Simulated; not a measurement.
# MoP4: rattled cells and further scans, part 2 of 2

The task, for MoP4: see what random moves of the atoms cost and map the energy as atom 7 (P) is pushed off its site.

DFT PBEsol, scalar-relativistic, plane waves, PAW. Earlier steps stand in the parts before.

### Step 7. At rms move = 0.089 Å

input.yaml

```yaml
crystal:
  lattice:
    - [2.6468900275, -5.557217064, 0.0048341476]
    - [2.6468900275, 5.557217064, 0.0048341476]
    - [-2.0341942202, 0.0, 5.4080039704]
  atoms:
    - { symbol: Mo, position: [0.9302422801, 0.0481704953, 0.2295285025] }
    - { symbol: Mo, position: [0.0691756475, 0.9615832877, 0.7543842113] }
    - { symbol: P, position: [0.1621352657, 0.3652294009, 0.6738837856] }
    - { symbol: P, position: [0.6183272734, 0.8069511002, 0.8249001781] }
    - { symbol: P, position: [0.8049744646, 0.6135365133, 0.3169208039] }
    - { symbol: P, position: [0.3752777755, 0.1833464667, 0.1788647068] }
    - { symbol: P, position: [0.0570780644, 0.500014778, 0.1844221107] }
    - { symbol: P, position: [0.5115278628, 0.9465828175, 0.3114100831] }
    - { symbol: P, position: [0.9726501989, 0.5314204343, 0.8259554991] }
    - { symbol: P, position: [0.4986111671, 0.0431647059, 0.6997301189] }
basis:
  ecutwfc: 420
kpoints:
  mp_grid: { grid: [10, 10, 8] }
hamiltonian:
  xc: pbesol
scf:
  occupations: { method: gaussian, width: 0.15 }
output:
  forces: true
  stress: true
  eigenvalues: true
```

Launch:

```bash
$ dft run input.yaml --threads 2 --pin off --max-ram 5120MiB --backend cpu --events-out ev --progress --plain --runs-dir out
```

What it wrote (excerpt; [...] marks lines left out):

```text
Warning: RAYON_NUM_THREADS=2 ignored (pool sized by the plan → 2); use --threads N
[...]
Pseudopotentials: kind: paw
Pseudopotential: Mo, paw, valence charge 14, recommended cutoff 420 eV (normal), Mo.paw
Pseudopotential: P, paw, valence charge 5, recommended cutoff 420 eV (normal), P.paw
Functional definition: PBEsol
[...]
Crystal: 10 atoms, lattice volume = 159.206 Å³
Basis set: ecut = 420 eV, 3109 PW (Γ), exchange–correlation on 90×90×80 points (8 copies of the dense FFT grid, shifted against one another)
Bands: 44, of which v1, the nominal top of the filled ones, is band 34 counted from 1 (33 counted from 0)
Symmetry: 1 space group operations
Space group: P1 (ITA 1), of the structure as read, at distance tolerance 5.4e-5 Å
k-points: 404 of 800 (time reversal used)
[...]
SCF converged after 7 iterations
Free energy (F): -15718.843604 eV
[...]
E sigma→0 (E₀):  -15718.837264 eV
Entropy (-TS):   -0.012679 eV (-1.268 meV/atom)
Fermi energy:    11.988935 eV
[...]
--- Forces (eV/Å), atoms counted from 1 ---
  atom   1  Mo     0.37558433    -0.41872336     1.95803463
  atom   2  Mo    -1.38597151    -0.99619102    -0.69367870
  atom   3  P      0.97691938    -0.40000675    -0.04927822
  atom   4  P      0.03073454    -0.35209999    -1.16008806
  atom   5  P      1.29461115     0.33955556     0.34929451
  atom   6  P     -0.54940737    -0.06199248     0.20737290
  atom   7  P     -0.13274890    -0.43681247     0.87989332
  atom   8  P     -0.63794426     0.58464579     0.35355580
[...]
--- Stress (GPa, compression-positive) ---
       -0.323134       0.634765       0.356645
        0.634764       0.992458      -2.027600
        0.356645      -2.027600       2.452907
  P = ⅓ Tr σ = 1.0407 GPa (10.407 kbar)
--- Band table (eV; the first three rows and the last of 404) ---
[...]
```

It took 56 s on 2 threads of Intel Xeon 6975P-C (Granite Rapids), shared host; peak memory 2 GiB.

### Step 8. The scan collected

The scan, with free energies counted from the undisturbed cell:

```tsv
rms move (Å)	ΔE (meV/atom)	largest force (eV/Å)	shortest distance (Å)	pressure (GPa)
0.000	0.0	0.01	2.20	0.0
0.046	181.3	2.24	2.07	17.2
0.080	65.4	2.06	2.10	4.5
0.089	58.6	2.04	2.13	1.0
0.472	1320.3	16.20	1.71	28.7
```

### Step 9. Setting up moving one atom along a line

Atom 7 (P) is moved by x along the Cartesian unit vector (-0.314, -0.438, 0.842); the cell and all other atoms stay fixed. Forces below are components along that vector, summed over the moved atoms. In a periodic cell its images move with it.

### Step 10. Point x = -0.600 Å

input.yaml

```yaml
crystal:
  lattice:
    - [2.6468900275, -5.557217064, 0.0048341476]
    - [2.6468900275, 5.557217064, 0.0048341476]
    - [-2.0341942202, 0.0, 5.4080039704]
  atoms:
    - { symbol: Mo, position: [0.9420458152, 0.0579541848, 0.25] }
    - { symbol: Mo, position: [0.0579541848, 0.9420458152, 0.75] }
    - { symbol: P, position: [0.1829539972, 0.3741936485, 0.6819998545] }
    - { symbol: P, position: [0.6258063515, 0.8170460028, 0.8180001455] }
    - { symbol: P, position: [0.8170460028, 0.6258063515, 0.3180001455] }
    - { symbol: P, position: [0.3741936485, 0.1829539972, 0.1819998545] }
    - { symbol: P, position: [0.0329396518, 0.5206967873, 0.0966290139] }
    - { symbol: P, position: [0.5026853188, 0.9431178486, 0.3099449802] }
    - { symbol: P, position: [0.9431178486, 0.5026853188, 0.8099449802] }
    - { symbol: P, position: [0.4973146812, 0.0568821514, 0.6900550198] }
basis:
  ecutwfc: 420
kpoints:
  mp_grid: { grid: [10, 10, 8] }
hamiltonian:
  xc: pbesol
scf:
  occupations: { method: gaussian, width: 0.15 }
output:
  forces: true
  stress: true
  eigenvalues: true
```

Launch:

```bash
$ dft run input.yaml --threads 2 --pin off --max-ram 5120MiB --backend cpu --events-out ev --progress --plain --runs-dir out
```

What it wrote (excerpt; [...] marks lines left out):

```text
Warning: RAYON_NUM_THREADS=2 ignored (pool sized by the plan → 2); use --threads N
[...]
[... 4 set-up lines as earlier in the session ...]
[...]
Crystal: 10 atoms, lattice volume = 159.206 Å³
Basis set: ecut = 420 eV, 3109 PW (Γ), exchange–correlation on 90×90×80 points (8 copies of the dense FFT grid, shifted against one another)
Bands: 44, of which v1, the nominal top of the filled ones, is band 34 counted from 1 (33 counted from 0)
[... 2 set-up lines as earlier in the session ...]
k-points: 404 of 800 (time reversal used)
[...]
SCF converged after 7 iterations
Free energy (F): -15714.058506 eV
[...]
E sigma→0 (E₀):  -15714.049157 eV
Entropy (-TS):   -0.018699 eV (-1.870 meV/atom)
Fermi energy:    11.769061 eV
[...]
--- Forces (eV/Å), atoms counted from 1 ---
  atom   1  Mo     0.17094525     0.69340798    -0.29308841
  atom   2  Mo     0.31309056    -0.08503123    -0.36487393
  atom   3  P      0.23262824    -0.43497516    -0.76222905
  atom   4  P     -0.04536301     0.02967637     0.22415336
  atom   5  P      0.63096356     0.62298234    -0.59456110
  atom   6  P      0.23449582     0.29154287     0.11892989
  atom   7  P     -5.78995640    -7.27395398    24.92136202
  atom   8  P      0.38409352    -0.00706624    -0.53051111
[...]
--- Stress (GPa, compression-positive) ---
        1.347071       1.554964      -5.639682
        1.554964       2.033544      -9.054226
       -5.639680      -9.054226      33.465226
  P = ⅓ Tr σ = 12.2819 GPa (122.819 kbar)
--- Band table (eV; the first three rows and the last of 404) ---
[...]
```

Wall time 61 s (2 threads of Intel Xeon 6975P-C (Granite Rapids), shared host); peak memory 2 GiB.

### Step 11. x = 0.480 Å

Changes to input.yaml since step 10:

```diff
@@ -12,3 +12,3 @@
     - { symbol: P, position: [0.3741936485, 0.1829539972, 0.1819998545] }
-    - { symbol: P, position: [0.0329396518, 0.5206967873, 0.0966290139] }
+    - { symbol: P, position: [0.0760361511, 0.4786089963, 0.2647958245] }
     - { symbol: P, position: [0.5026853188, 0.9431178486, 0.3099449802] }
```

Launch:

```bash
$ dft run input.yaml --threads 2 --pin off --max-ram 5120MiB --backend cpu --events-out ev --progress --plain --runs-dir out
```

What it wrote (excerpt; [...] marks lines left out):

```text
Warning: RAYON_NUM_THREADS=2 ignored (pool sized by the plan → 2); use --threads N
[...]
[... 4 set-up lines as earlier in the session ...]
[...]
Crystal: 10 atoms, lattice volume = 159.206 Å³
Basis set: ecut = 420 eV, 3109 PW (Γ), exchange–correlation on 90×90×80 points (8 copies of the dense FFT grid, shifted against one another)
Bands: 44, of which v1, the nominal top of the filled ones, is band 34 counted from 1 (33 counted from 0)
[... 2 set-up lines as earlier in the session ...]
k-points: 404 of 800 (time reversal used)
[...]
SCF converged after 7 iterations
Free energy (F): -15718.151245 eV
[...]
E sigma→0 (E₀):  -15718.144940 eV
Entropy (-TS):   -0.012611 eV (-1.261 meV/atom)
Fermi energy:    11.939799 eV
[...]
--- Forces (eV/Å), atoms counted from 1 ---
  atom   1  Mo    -1.87457937    -2.35571229    -0.16447485
  atom   2  Mo     0.02411188     0.44290286    -0.07372653
  atom   3  P     -0.23281166     0.16971452     0.82079080
  atom   4  P      0.15122405     0.05746823    -0.09117557
  atom   5  P     -0.51816359    -1.12040611     0.27803396
  atom   6  P      0.04079449    -0.34622388    -0.15153904
  atom   7  P      3.17718644     3.68410327    -2.35170200
  atom   8  P     -1.07041310    -0.11999819     0.27126324
[...]
--- Stress (GPa, compression-positive) ---
        2.189320       3.232978       1.272953
        3.232978       2.429339       1.229819
        1.272953       1.229820      -0.453324
  P = ⅓ Tr σ = 1.3884 GPa (13.884 kbar)
--- Band table (eV; the first three rows and the last of 404) ---
[...]
```

Wall time 56 s (2 threads of Intel Xeon 6975P-C (Granite Rapids), shared host); peak memory 2 GiB.

### Step 12. Point x = -0.360 Å

Changes to input.yaml since step 11:

```diff
@@ -12,3 +12,3 @@
     - { symbol: P, position: [0.3741936485, 0.1829539972, 0.1819998545] }
-    - { symbol: P, position: [0.0760361511, 0.4786089963, 0.2647958245] }
+    - { symbol: P, position: [0.0425166516, 0.5113439449, 0.1339994162] }
     - { symbol: P, position: [0.5026853188, 0.9431178486, 0.3099449802] }
```

Launch:

```bash
$ dft run input.yaml --threads 2 --pin off --max-ram 5120MiB --backend cpu --events-out ev --progress --plain --runs-dir out
```

What it wrote (excerpt; [...] marks lines left out):

```text
Warning: RAYON_NUM_THREADS=2 ignored (pool sized by the plan → 2); use --threads N
[...]
[... 4 set-up lines as earlier in the session ...]
[...]
Crystal: 10 atoms, lattice volume = 159.206 Å³
Basis set: ecut = 420 eV, 3109 PW (Γ), exchange–correlation on 90×90×80 points (8 copies of the dense FFT grid, shifted against one another)
Bands: 44, of which v1, the nominal top of the filled ones, is band 34 counted from 1 (33 counted from 0)
[... 2 set-up lines as earlier in the session ...]
k-points: 404 of 800 (time reversal used)
[...]
SCF converged after 7 iterations
Free energy (F): -15718.033774 eV
[...]
E sigma→0 (E₀):  -15718.028218 eV
Entropy (-TS):   -0.011111 eV (-1.111 meV/atom)
Fermi energy:    11.971248 eV
[...]
--- Forces (eV/Å), atoms counted from 1 ---
  atom   1  Mo     0.23597198     0.57820715    -0.22808924
  atom   2  Mo     0.13685109    -0.12999104    -0.20443009
  atom   3  P      0.16144251    -0.18970956    -0.43666744
  atom   4  P     -0.06252944    -0.01727209     0.12002043
  atom   5  P      0.39242183     0.51443865    -0.34930433
  atom   6  P      0.11957817     0.21768235     0.08492731
  atom   7  P     -2.59932493    -3.20912875     8.56995557
  atom   8  P      0.39817305    -0.00751181    -0.40283009
[...]
--- Stress (GPa, compression-positive) ---
        0.306553       0.397366      -2.335944
        0.397365       0.643662      -3.581378
       -2.335943      -3.581378      11.008705
  P = ⅓ Tr σ = 3.9863 GPa (39.863 kbar)
--- Band table (eV; the first three rows and the last of 404) ---
[...]
```

It took 57 s on 2 threads of Intel Xeon 6975P-C (Granite Rapids), shared host; peak memory 2 GiB.

### Step 13. All points together

The scan, with free energies counted from the undisturbed cell:

```tsv
x (Å)	ΔE (meV/cell)	force on the moved atoms (eV/Å)	pressure (GPa)
-0.600	5371.4	25.994	12.3
-0.360	1396.1	9.440	4.0
0.000	0.0	-0.003	0.0
0.480	1278.6	-4.594	1.4
```

### Step 14. What came out

What follows sums up all 2 parts.

| quantity | value |
| --- | --- |
| costliest cell (rattled cells) | 1320.3 meV/atom at an rms move of 0.472 Å |
| force constant along x, from the points at -0.360, 0 and 0.480 Å (moving one atom along a line) | 19.09 eV/Å² |

What this shows: Rattled cells: the cost runs from 58.6 to 1320.3 meV/atom. Energy over the square of the rms move lies between 5.9 and 85.7 eV/Å² per atom; a harmonic solid under isotropic random moves would keep it roughly constant, while strain and close contacts change it. Moving one atom along a line: the restoring force grows by 19.09 eV/Å per Å near the site; for the mass of P against a rigid frame that is a vibration of about 409 cm⁻¹. The step of 0.48 Å is wide, so anharmonic terms mix in. The undisturbed cell stays the lowest of the sampled points. Where forces pass 15 eV/Å atoms stand far too close, the PAW spheres overlap strongly and those numbers are rough.
